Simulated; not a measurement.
# GaBS (triplet): relaxing a cheap start

Aim: relax a generated start of GaBS (triplet) and see which bonds hold.

Computed with an electronic-structure code, Gaussian basis. Level: UKS PBE0/def2-TZVP.

**1. The starting structure**

3 atoms, charge 0, spin multiplicity 3.

Atoms are counted from 1 here; the program's logs count them from 0.

Bond lengths: B1–Ga2 2.022 Å, Ga2–S3 2.108 Å. Angles: B1–Ga2–S3 180.0°.

Coordinates:

```xyz
3

B     0.0000    0.0000   -2.0509
Ga    0.0000    0.0000   -0.0285
S     0.0000    0.0000    2.0794
```

The start was built by rule and, where that kept it together, relaxed with GFN2-xTB. Sticks and bond lists go by distance. No spin-orbit coupling is included. 

**2. Relaxation**

in.yaml reads:

```yaml
crystal:
  periodic: [false, false, false]
  atoms:
    - {symbol: B, position_ang: [0.000000, 0.000000, -2.050923]}
    - {symbol: Ga, position_ang: [0.000000, 0.000000, -0.028486]}
    - {symbol: S, position_ang: [0.000000, 0.000000, 2.079409]}
basis:
  gaussian: {orbitals: def2-TZVP}
magnetization: {spin_polarized: true, initial_magnetization: 2}
hamiltonian: {xc: pbe0}
relax: {f_tol: 0.004, max_steps: 80}
```

On the command line:

```console
> dft run in.yaml --threads 1 --pin off --events-out ev --progress --plain --max-ram 2176MiB
```

Output:

```text
Functional definition: PBE0
  name "PBE0"
  cite "Adamo & Barone, J. Chem. Phys. 110, 6158 (1999) doi:10.1063/1.478522"
  cite "Perdew, Burke & Ernzerhof, Phys. Rev. Lett. 77, 3865 (1996) doi:10.1103/PhysRevLett.77.3865"
  parent pbe
  parameter a = 0.25
  parameter kappa = 0.804
  parameter beta = 0.06672455060314922
  exchange = (1 - a)*pbe_x(kappa = kappa, mu = beta*pi^2/3) + a*exact_x
  correlation = pbe_c(beta = beta)
853 factors; their error is unknown
mean field evaluation 1: about -63871.1856 eV, gradient 2.4e1 eV
mean field evaluation 2: about -63808.9388 eV, gradient 8.9e1 eV
mean field evaluation 4: about -63873.8620 eV, gradient 7.8e0 eV
mean field evaluation 8: about -63874.2642 eV, gradient 1.2e-1 eV
mean field evaluation 16: about -63874.4755 eV, gradient 2.7e-3 eV
mean field -63874.47548780 eV, -2347.3436785021 hartree, gradient 2.6e-5 eV, S^2 2.014827; 2 other end points of the search recorded, 0 dependent functions left out
the calculation of the forces begins
reference -63874.47551327 eV, -2347.3436794380 hartree; 27, 25 occupied and 89, 91 virtual orbitals, 853 factors
relax step   1: F+E_penalty+E_count = -63874.47548780 eV  Δ(F+E_penalty+E_count) = +0.000e0 eV  max|allowed force component| = 1.836e0 eV/Å  Δτ_max = 0.0000 Å  (59 SCF iters, accepted)
these checks for a lower state are left out or cut short: starts, cluster_reference, orbital_swaps, neighbouring_geometries, increment
853 factors; their error is unknown
mean field evaluation 32: about -63874.3561 eV, gradient 6.3e-2 eV
mean field -63874.56351155 eV, -2347.3469133155 hartree, gradient 2.5e-5 eV, S^2 2.009984; 0 other end points of the search recorded, 0 dependent functions left out
the calculation of the forces begins
reference -63874.56353704 eV, -2347.3469142519 hartree; 27, 25 occupied and 89, 91 virtual orbitals, 853 factors
relax step   2: F+E_penalty+E_count = -63874.56351155 eV  Δ(F+E_penalty+E_count) = -8.802e-2 eV  max|allowed force component| = 1.147e-1 eV/Å  Δτ_max = 0.0622 Å  (42 SCF iters, accepted)
these checks for a lower state are left out or cut short: starts, cluster_reference, orbital_swaps, neighbouring_geometries, increment
853 factors; their error is unknown
mean field -63874.56367599 eV, -2347.3469193584 hartree, gradient 9.3e-6 eV, S^2 2.010201; 0 other end points of the search recorded, 0 dependent functions left out
the calculation of the forces begins
reference -63874.56370147 eV, -2347.3469202946 hartree; 27, 25 occupied and 89, 91 virtual orbitals, 853 factors
relax step   3: F+E_penalty+E_count = -63874.56367599 eV  Δ(F+E_penalty+E_count) = -1.644e-4 eV  max|allowed force component| = 1.939e-2 eV/Å  Δτ_max = 0.0022 Å  (45 SCF iters, accepted)
these checks for a lower state are left out or cut short: starts, cluster_reference, orbital_swaps, neighbouring_geometries, increment
853 factors; their error is unknown
mean field -63874.56368952 eV, -2347.3469198557 hartree, gradient 3.3e-5 eV, S^2 2.010204; 0 other end points of the search recorded, 0 dependent functions left out
the calculation of the forces begins
reference -63874.56371500 eV, -2347.3469207918 hartree; 27, 25 occupied and 89, 91 virtual orbitals, 853 factors
relax step   4: F+E_penalty+E_count = -63874.56368952 eV  Δ(F+E_penalty+E_count) = -1.353e-5 eV  max|allowed force component| = 2.015e-3 eV/Å  Δτ_max = 0.0008 Å  (31 SCF iters, accepted)
853 factors; their error is unknown
mean field evaluation 64: about -63874.5637 eV, gradient 2.1e-2 eV
mean field -63874.56368952 eV, -2347.3469198557 hartree, gradient 3.3e-5 eV, S^2 2.010204; 3 other end points of the search recorded, 0 dependent functions left out
the calculation of the forces begins
reference -63874.56371500 eV, -2347.3469207918 hartree; 27, 25 occupied and 89, 91 virtual orbitals, 853 factors
Total energy: -63874.56371500 eV, -2347.3469207918 hartree
Atom 0 at    -0.000000     0.000000    -2.018908 Å, force     0.000000     0.000000     0.002015 eV/Å
Atom 1 at     0.000000    -0.000000     0.000340 Å, force    -0.000000    -0.000000    -0.001221 eV/Å
Atom 2 at    -0.000000     0.000000     2.018568 Å, force     0.000000     0.000000    -0.000794 eV/Å
Dipole moment:    -0.000000    -0.000000    -0.721994 e Å
```

Wall time 26 s (1 thread of Intel Xeon Platinum 8375C at 2.90GHz, shared host); peak memory 0.29 GiB.

Energy and force along the way:

```
step  energy from step 1 (eV)  largest force component (eV/Å)
   1                   0.0000                          1.8360
   2                  -0.0880                          0.1147
   3                  -0.0882                          0.0194
   4                  -0.0882                          0.0020
```

Bond lengths before and after, largest changes first:

```
  bond  before (Å)  after (Å)  change (Å)
Ga2–S3       2.108      2.018      -0.090
B1–Ga2       2.022      2.019      -0.003
```

Mulliken charges at the end point, from the report:

```
atom  value (e)
  B1       0.17
 Ga2       0.15
  S3      -0.31
```

At the end: Bond lengths: B1–Ga2 2.019 Å, Ga2–S3 2.018 Å. Angles: B1–Ga2–S3 180.0°.

**3. Results**

| quantity | value |
| --- | --- |
| steps | 4 |
| energy gained | 0.088 eV |
| shift from the start (rms) | 0.043 Å |
| total energy | -63874.5637 eV |
| dipole moment | 3.47 D |
| ⟨S²⟩ | 2.010 |

In words: The bonds of the start are those of the end. Ga2–S3 went from 2.108 to 2.018 Å. No vibrations were run, so this is a stationary point, not a proven minimum, and this spin need not be the ground state's.
